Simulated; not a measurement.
# CHBGe (singlet): one geometry, many settings at a displaced geometry (v1)

What do other methods and options give for CHBGe (singlet) at this geometry, and how long do they take?

The runs use an electronic-structure code, Gaussian basis; the settings change from run to run.

17 further runs of the same task are left out: 7 that didn't finish, 10 set aside as unsound or not needed.

### Step 1. What is computed

The geometry is a PBE0/def2-TZVP stationary point (not a proven minimum) with its atoms shifted at random (size 0.040 Å). No spin-orbit coupling is included. The filled d shell of Ge may be among the frozen orbitals whatever the setting's name suggests; the logs give the count.

4 atoms, charge 0, spin multiplicity 1.

Atoms are counted from 1 here; the program's logs count them from 0.

Bond lengths: C1–B2 1.348 Å, C1–H4 1.050 Å, B2–Ge3 1.956 Å. Angles: B2–C1–H4 176.5°, C1–B2–Ge3 177.2°.

### Step 2. CCSD(T) on RHF/cc-pVDZ

in.yaml

```yaml
crystal:
  periodic: [false, false, false]
  atoms:
    - {symbol: C, position_ang: [0.002337, -0.001845, 0.900646]}
    - {symbol: B, position_ang: [0.001504, -0.017987, -0.447607]}
    - {symbol: Ge, position_ang: [0.049468, 0.041323, -2.401920]}
    - {symbol: H, position_ang: [-0.053309, -0.021491, 1.948882]}
basis:
  gaussian: {orbitals: cc-pVDZ}
magnetization: {spin_polarized: false}
correlation: {method: ccsd_t, electrons: outside_noble_gas, diis_vectors: 12}
```

The run is started by

```sh
$ dft run in.yaml --threads 1 --pin off --events-out ev --progress --plain --max-ram 2393MiB
```

What it wrote, shortened:

```text
Functional definition: HF
  name "HF"
  cite "Fock, Z. Phys. 61, 126 (1930) doi:10.1007/BF01340294"
  parent pbe
[...]
639 factors; integrals over basis functions are off by at most 1.3e-3 eV
[...]
mean field -58186.35021584 eV, -2138.3089303074 hartree, gradient 7.3e-6 eV, S^2 0.000000; 10 other end points of the search recorded, 0 dependent functions left out; unrestricted orbitals would lower it
[...]
unrestricted determinant -58187.38173722 eV, -2138.3468380191 hartree, S^2 1.2990
16 core orbitals not correlated: weight in the atoms' cores, before any rotation towards them, 1.000 or more for the frozen orbitals, at most 0.000 for the correlated occupied ones
reference -58186.35021584 eV, -2138.3089303074 hartree; 6, 6 occupied and 38, 38 virtual orbitals, 639 factors
second order -8.26879833 eV of doubles, -0.00000000 eV of singles
cycle   1  -7.96703971 eV  change    3.0e-1 eV  update   1.9e-1
[...]
cycle  13  -8.62914718 eV  change    4.8e-6 eV  update   5.9e-6
perturbative correction -0.68953362 eV, -0.0253398933 hartree
Total energy: -58195.66889664 eV, -2138.6513855104 hartree
```

Wall time 17 s (1 thread of Arm Neoverse V2, shared host).

From the report: correlation -9.3187 eV; T1 0.034; largest double amplitude 0.12.

### Step 3. CCSD(T)/def2-SVP

in.yaml: that of step 2 with these lines changed.

```diff
@@ -8,4 +8,5 @@
 basis:
-  gaussian: {orbitals: cc-pVDZ}
-magnetization: {spin_polarized: false}
-correlation: {method: ccsd_t, electrons: outside_noble_gas, diis_vectors: 12}
+  gaussian: {orbitals: def2-SVP}
+magnetization: {spin_polarized: true, initial_magnetization: 0}
+hamiltonian: {xc: {name: PBE}}
+correlation: {method: ccsd_t, electrons: outside_noble_gas}
```

Launched as before.

What it wrote, shortened:

```text
Functional definition: PBE
  name "PBE"
  cite "Perdew, Burke & Ernzerhof, Phys. Rev. Lett. 77, 3865 (1996) doi:10.1103/PhysRevLett.77.3865"
  parent pbe
[...]
654 factors; integrals over basis functions are off by at most 1.3e-3 eV
[...]
mean field -58224.46703446 eV, -2139.7096975553 hartree, gradient 1.8e-6 eV, S^2 0.000000; 8 other end points of the search recorded, 0 dependent functions left out
16 core orbitals not correlated: weight in the atoms' cores, before any rotation towards them, 0.999 or more for the frozen orbitals, at most 0.000 for the correlated occupied ones
reference -58177.51832077 eV, -2137.9843641500 hartree; 6, 6 occupied and 43, 43 virtual orbitals, 654 factors
second order -9.32333924 eV of doubles, -0.57588269 eV of singles
cycle   1  -8.13915027 eV  change     1.7e0 eV  update   3.0e-1
[...]
cycle  11  -9.23899109 eV  change    1.3e-5 eV  update   1.2e-5
perturbative correction -0.79408886 eV, -0.0291822275 hartree
Total energy: -58187.55140072 eV, -2138.3530730375 hartree
```

It took 8 s on 1 thread of Arm Neoverse V2, shared host.

From the report: ⟨S²⟩ of the determinant 0.000 (pure singlet: 0.00); correlation -10.0331 eV; T1 0.020; largest double amplitude 0.11. The orbitals are Kohn-Sham ones, so correlation energy and T1 don't compare with those on Hartree-Fock orbitals.

### Step 4. CCSD(T) on RHF/cc-pVDZ

in.yaml: that of step 3 with these lines changed.

```diff
@@ -8,5 +8,5 @@
 basis:
-  gaussian: {orbitals: def2-SVP}
-magnetization: {spin_polarized: true, initial_magnetization: 0}
-hamiltonian: {xc: {name: PBE}}
-correlation: {method: ccsd_t, electrons: outside_noble_gas}
+  gaussian: {orbitals: cc-pVDZ}
+magnetization: {spin_polarized: false}
+correlation: {method: ccsd_t, electrons: all}
+scf: {lower_state_search: light}
```

Launched as before.

What it wrote, shortened:

```text
Functional definition: HF
  name "HF"
  cite "Fock, Z. Phys. 61, 126 (1930) doi:10.1007/BF01340294"
  parent pbe
[...]
639 factors; integrals over basis functions are off by at most 1.3e-3 eV
[...]
mean field -58186.35021584 eV, -2138.3089303074 hartree, gradient 7.3e-6 eV, S^2 0.000000; 10 other end points of the search recorded, 0 dependent functions left out; unrestricted orbitals would lower it
[...]
unrestricted determinant -58187.38173722 eV, -2138.3468380191 hartree, S^2 1.2990
reference -58186.35021584 eV, -2138.3089303074 hartree; 22, 22 occupied and 38, 38 virtual orbitals, 639 factors
second order -9.12333669 eV of doubles, -0.00000000 eV of singles
cycle   1  -8.74256322 eV  change    3.8e-1 eV  update   1.9e-1
[...]
cycle  11  -9.43707449 eV  change   -5.9e-6 eV  update   3.6e-5
perturbative correction -0.74012713 eV, -0.0271991705 hartree
Total energy: -58196.52741746 eV, -2138.6829355687 hartree
```

It took 22 s on 1 thread of Arm Neoverse V2, shared host.

From the report: correlation -10.1772 eV; T1 0.018; largest double amplitude 0.12.

### Step 5. CISD/cc-pVDZ

in.yaml: that of step 4 with these lines changed.

```diff
@@ -9,4 +9,4 @@
   gaussian: {orbitals: cc-pVDZ}
-magnetization: {spin_polarized: false}
-correlation: {method: ccsd_t, electrons: all}
-scf: {lower_state_search: light}
+hamiltonian: {pseudopotentials: {relativity: scalar}}
+correlation: {active_space: {ras: {orbitals: [6, 0, 38], electrons: 12, max_holes: 2, max_particles: 2}, fixed_orbitals: true}}
+output: {forces: true}
```

Same command.

What it wrote, shortened:

```text
Functional definition: HF
  name "HF"
  cite "Fock, Z. Phys. 61, 126 (1930) doi:10.1007/BF01340294"
  parent pbe
[...]
639 factors; integrals over basis functions are off by at most 1.3e-3 eV
[...]
mean field -58652.68532765 eV, -2155.4464295731 hartree, gradient 7.6e-6 eV, S^2 0.000000; 10 other end points of the search recorded, 0 dependent functions left out
reference -58652.68532765 eV, -2155.4464295731 hartree; 22, 22 occupied and 38, 38 virtual orbitals, 639 factors
state -58660.29931846 eV, -2155.7262385746 hartree
[...]
Total energy: -58660.29931846 eV, -2155.7262385746 hartree
Relativity: scalar
Atom 0 at     0.002337    -0.001845     0.900646 Å, force    -0.086406    -0.059856    -1.245837 eV/Å
Atom 1 at     0.001504    -0.017987    -0.447607 Å, force     0.086154     0.058173    -0.977908 eV/Å
Atom 2 at     0.049468     0.041323    -2.401920 Å, force    -0.019694    -0.024233     0.902158 eV/Å
Atom 3 at    -0.053309    -0.021491     1.948882 Å, force     0.019946     0.025915     1.321587 eV/Å
Dipole moment:     0.003750     0.010135    -0.378844 e Å
```

It took 5.5 s on 1 thread of Arm Neoverse V2, shared host.

From the report: 73,531 determinants.

### Step 6. BCCD on RHF/cc-pVDZ

in.yaml: that of step 5 with these lines changed.

```diff
@@ -9,4 +9,3 @@
   gaussian: {orbitals: cc-pVDZ}
-hamiltonian: {pseudopotentials: {relativity: scalar}}
-correlation: {active_space: {ras: {orbitals: [6, 0, 38], electrons: 12, max_holes: 2, max_particles: 2}, fixed_orbitals: true}}
-output: {forces: true}
+magnetization: {spin_polarized: false}
+correlation: {method: bccd, electrons: outside_noble_gas, diis_vectors: 12}
```

The command is unchanged.

What it wrote, shortened:

```text
Functional definition: HF
  name "HF"
  cite "Fock, Z. Phys. 61, 126 (1930) doi:10.1007/BF01340294"
  parent pbe
[...]
639 factors; integrals over basis functions are off by at most 1.3e-3 eV
[...]
mean field -58186.35021584 eV, -2138.3089303074 hartree, gradient 7.3e-6 eV, S^2 0.000000; 10 other end points of the search recorded, 0 dependent functions left out; unrestricted orbitals would lower it
[...]
unrestricted determinant -58187.38173722 eV, -2138.3468380191 hartree, S^2 1.2990
16 core orbitals not correlated: weight in the atoms' cores, before any rotation towards them, 1.000 or more for the frozen orbitals, at most 0.000 for the correlated occupied ones
reference -58186.35021584 eV, -2138.3089303074 hartree; 6, 6 occupied and 38, 38 virtual orbitals, 639 factors
second order -8.26879833 eV of doubles, -0.00000000 eV of singles
cycle   1  -7.92143040 eV  change    3.5e-1 eV  update   1.9e-1
[...]
cycle  13  -8.57533849 eV  change   -1.2e-6 eV  update   9.4e-6
WARN: the results are in doubt because among natural orbitals full CI differs from the method by -0.207 eV
Total energy: -58194.92555433 eV, -2138.6240681845 hartree
In doubt: among natural orbitals full CI differs from the method by -0.207 eV
```

Run time: 17 s. Hardware: 1 thread of Arm Neoverse V2, shared host.

From the report: correlation -8.5753 eV; largest double amplitude 0.10. Mind the lines of doubt at the end of the log.

### Step 7. CCSD(T)/cc-pVDZ

in.yaml: that of step 6 with these lines changed.

```diff
@@ -10,2 +10,4 @@
 magnetization: {spin_polarized: false}
-correlation: {method: bccd, electrons: outside_noble_gas, diis_vectors: 12}
+hamiltonian: {xc: {name: PBE}}
+correlation: {method: ccsd_t, electrons: valence}
+output: {forces: true}
```

The command is unchanged.

What it wrote, shortened:

```text
Functional definition: PBE
  name "PBE"
  cite "Perdew, Burke & Ernzerhof, Phys. Rev. Lett. 77, 3865 (1996) doi:10.1103/PhysRevLett.77.3865"
  parent pbe
[...]
639 factors; integrals over basis functions are off by at most 1.3e-3 eV
[...]
mean field -58232.13896063 eV, -2139.9916356416 hartree, gradient 4.2e-6 eV, S^2 0.000000; 0 other end points of the search recorded, 0 dependent functions left out
11 core orbitals not correlated: weight in the atoms' cores, before any rotation towards them, 1.000 or more for the frozen orbitals, at most 0.000 for the correlated occupied ones
reference -58185.32738725 eV, -2138.2713420500 hartree; 11, 11 occupied and 38, 38 virtual orbitals, 639 factors
second order -9.93997823 eV of doubles, -0.79110947 eV of singles
cycle   1  -8.81480246 eV  change     1.9e0 eV  update   3.0e-1
[...]
cycle  12  -9.96213418 eV  change   -2.6e-6 eV  update   3.8e-6
perturbative correction -0.82541446 eV, -0.0303334219 hartree
[...]
Total energy: -58196.11493589 eV, -2138.6677771503 hartree
Atom 0 at     0.002337    -0.001845     0.900646 Å, force    -0.050023    -0.028992     0.125732 eV/Å
Atom 1 at     0.001504    -0.017987    -0.447607 Å, force     0.069792     0.028009    -2.106709 eV/Å
Atom 2 at     0.049468     0.041323    -2.401920 Å, force    -0.010116    -0.012605     0.366531 eV/Å
Atom 3 at    -0.053309    -0.021491     1.948882 Å, force    -0.009653     0.013589     1.614446 eV/Å
Dipole moment:    -0.000694     0.005246    -0.146496 e Å
```

It took 8 s on 1 thread of Arm Neoverse V2, shared host.

From the report: correlation -10.7875 eV; T1 0.018; largest double amplitude 0.11. The orbitals are Kohn-Sham ones, so correlation energy and T1 don't compare with those on Hartree-Fock orbitals.

### Step 8. CCSD on RHF/cc-pVDZ

in.yaml: that of step 7 with these lines changed.

```diff
@@ -10,4 +10,3 @@
 magnetization: {spin_polarized: false}
-hamiltonian: {xc: {name: PBE}}
-correlation: {method: ccsd_t, electrons: valence}
-output: {forces: true}
+correlation: {method: ccsd, electrons: outside_noble_gas}
+scf: {lower_state_search: full}
```

Launched as before.

What it wrote, shortened:

```text
Functional definition: HF
  name "HF"
  cite "Fock, Z. Phys. 61, 126 (1930) doi:10.1007/BF01340294"
  parent pbe
[...]
639 factors; integrals over basis functions are off by at most 1.3e-3 eV
[...]
mean field -58186.35021584 eV, -2138.3089303074 hartree, gradient 7.3e-6 eV, S^2 0.000000; 10 other end points of the search recorded, 0 dependent functions left out; unrestricted orbitals would lower it
[...]
unrestricted determinant -58187.38173722 eV, -2138.3468380191 hartree, S^2 1.2990
16 core orbitals not correlated: weight in the atoms' cores, before any rotation towards them, 1.000 or more for the frozen orbitals, at most 0.000 for the correlated occupied ones
reference -58186.35021584 eV, -2138.3089303074 hartree; 6, 6 occupied and 38, 38 virtual orbitals, 639 factors
second order -8.26879833 eV of doubles, -0.00000000 eV of singles
cycle   1  -7.96703971 eV  change    3.0e-1 eV  update   1.9e-1
[...]
cycle  13  -8.62914945 eV  change   -8.7e-6 eV  update   8.0e-6
WARN: the results are in doubt because among natural orbitals full CI differs from the method by -0.193 eV
Total energy: -58194.97936529 eV, -2138.6260457006 hartree
In doubt: among natural orbitals full CI differs from the method by -0.193 eV
```

Run time: 21 s. Hardware: 1 thread of Arm Neoverse V2, shared host.

From the report: correlation -8.6291 eV; T1 0.034; largest double amplitude 0.12. Mind the lines of doubt at the end of the log.

### Step 9. BCCD on RHF/6-31G*

in.yaml: that of step 8 with these lines changed.

```diff
@@ -8,5 +8,4 @@
 basis:
-  gaussian: {orbitals: cc-pVDZ}
+  gaussian: {orbitals: "6-31G*"}
 magnetization: {spin_polarized: false}
-correlation: {method: ccsd, electrons: outside_noble_gas}
-scf: {lower_state_search: full}
+correlation: {method: bccd, electrons: valence}
```

The command is unchanged.

What it wrote, shortened:

```text
Functional definition: HF
  name "HF"
  cite "Fock, Z. Phys. 61, 126 (1930) doi:10.1007/BF01340294"
  parent pbe
[...]
625 factors; integrals over basis functions are off by at most 1.3e-3 eV
[...]
mean field -58179.10748659 eV, -2138.0427649167 hartree, gradient 6.8e-6 eV, S^2 0.000000; 9 other end points of the search recorded, 0 dependent functions left out; unrestricted orbitals would lower it
[...]
unrestricted determinant -58180.26095696 eV, -2138.0851541711 hartree, S^2 1.3361
11 core orbitals not correlated: weight in the atoms' cores, before any rotation towards them, 1.000 or more for the frozen orbitals, at most 0.000 for the correlated occupied ones
reference -58179.10748659 eV, -2138.0427649167 hartree; 11, 11 occupied and 45, 45 virtual orbitals, 625 factors
second order -12.98374303 eV of doubles, -0.00000000 eV of singles
cycle   1  -11.90026322 eV  change     1.1e0 eV  update   2.1e-1
[...]
cycle  13  -12.75952157 eV  change    1.7e-5 eV  update   1.5e-5
WARN: the results are in doubt because among natural orbitals full CI differs from the method by -0.229 eV
Total energy: -58191.86700816 eV, -2138.5116686857 hartree
In doubt: among natural orbitals full CI differs from the method by -0.229 eV
```

It took 24 s on 1 thread of Arm Neoverse V2, shared host.

From the report: correlation -12.7595 eV; largest double amplitude 0.11. Mind the lines of doubt at the end of the log.

### Step 10. BCCD(T) on RHF/cc-pVDZ

in.yaml: that of step 9 with these lines changed.

```diff
@@ -8,4 +8,6 @@
 basis:
-  gaussian: {orbitals: "6-31G*"}
+  gaussian: {orbitals: cc-pVDZ}
 magnetization: {spin_polarized: false}
-correlation: {method: bccd, electrons: valence}
+correlation: {method: bccd_t, electrons: outside_noble_gas}
+accuracy: high
+output: {forces: true}
```

Launched as before.

What it wrote, shortened:

```text
Functional definition: HF
  name "HF"
  cite "Fock, Z. Phys. 61, 126 (1930) doi:10.1007/BF01340294"
  parent pbe
[...]
1166 factors; integrals over basis functions are off by at most 4.4e-9 eV
[...]
mean field -58186.35025488 eV, -2138.3089317422 hartree, gradient 2.5e-8 eV, S^2 0.000000; 10 other end points of the search recorded, 0 dependent functions left out; unrestricted orbitals would lower it
[...]
unrestricted determinant -58187.38177834 eV, -2138.3468395299 hartree, S^2 1.2990
16 core orbitals not correlated: weight in the atoms' cores, before any rotation towards them, 1.000 or more for the frozen orbitals, at most 0.000 for the correlated occupied ones
reference -58186.35025488 eV, -2138.3089317422 hartree; 6, 6 occupied and 38, 38 virtual orbitals, 1166 factors
second order -8.26881553 eV of doubles, -0.00000000 eV of singles
cycle   1  -7.92143202 eV  change    3.5e-1 eV  update   1.9e-1
[...]
cycle  30  -8.57534185 eV  change  -4.3e-10 eV  update  9.9e-10
perturbative correction -0.74292967 eV, -0.0273021617 hartree
[...]
Total energy: -58195.66852640 eV, -2138.6513719042 hartree
Atom 0 at     0.002337    -0.001845     0.900646 Å, force    -0.051059    -0.029671     0.132654 eV/Å
Atom 1 at     0.001504    -0.017987    -0.447607 Å, force     0.068217     0.025798    -2.023557 eV/Å
Atom 2 at     0.049468     0.041323    -2.401920 Å, force    -0.008145    -0.010106     0.282284 eV/Å
Atom 3 at    -0.053309    -0.021491     1.948882 Å, force    -0.009013     0.013979     1.608620 eV/Å
Dipole moment:    -0.000499     0.005479    -0.154572 e Å
```

It took 31 s on 1 thread of Arm Neoverse V2, shared host; peak memory 0.26 GiB.

From the report: correlation -9.3183 eV; largest double amplitude 0.10.

### Step 11. All runs side by side

 † marks a result that the program doubts.

| level | correlated | functions | energy (eV) | time |
| --- | --- | --- | --- | --- |
| CCSD(T) on RHF/cc-pVDZ | outside noble gas | 60 | -58195.6689 | 17 s |
| CCSD(T)/def2-SVP (on PBE orbitals) | outside noble gas | 65 | -58187.5514 | 8 s |
| CCSD(T) on RHF/cc-pVDZ | all | 60 | -58196.5274 | 22 s |
| CISD/cc-pVDZ (relativity set) | outside noble gas | 60 | -58660.2993 | 5.5 s |
| BCCD on RHF/cc-pVDZ † | outside noble gas | 60 | -58194.9256 | 17 s |
| CCSD(T)/cc-pVDZ (on PBE orbitals) | valence | 60 | -58196.1149 | 8 s |
| CCSD on RHF/cc-pVDZ † | outside noble gas | 60 | -58194.9794 | 21 s |
| BCCD on RHF/6-31G* † | valence | 67 | -58191.8670 | 24 s |
| BCCD(T) on RHF/cc-pVDZ | outside noble gas | 60 | -58195.6685 | 31 s |

### Step 12. Results

| quantity | value |
| --- | --- |
| runs | 9 |
| quickest | CISD/cc-pVDZ (relativity set), 5.5 s |
| slowest | BCCD(T) on RHF/cc-pVDZ, 31 s |

What this shows: Total energies in different bases, with other cores or another treatment of relativity can't be set against each other. BCCD(T) on RHF/cc-pVDZ took 6 times as long as CISD/cc-pVDZ (relativity set); the jobs differ in more than the method.
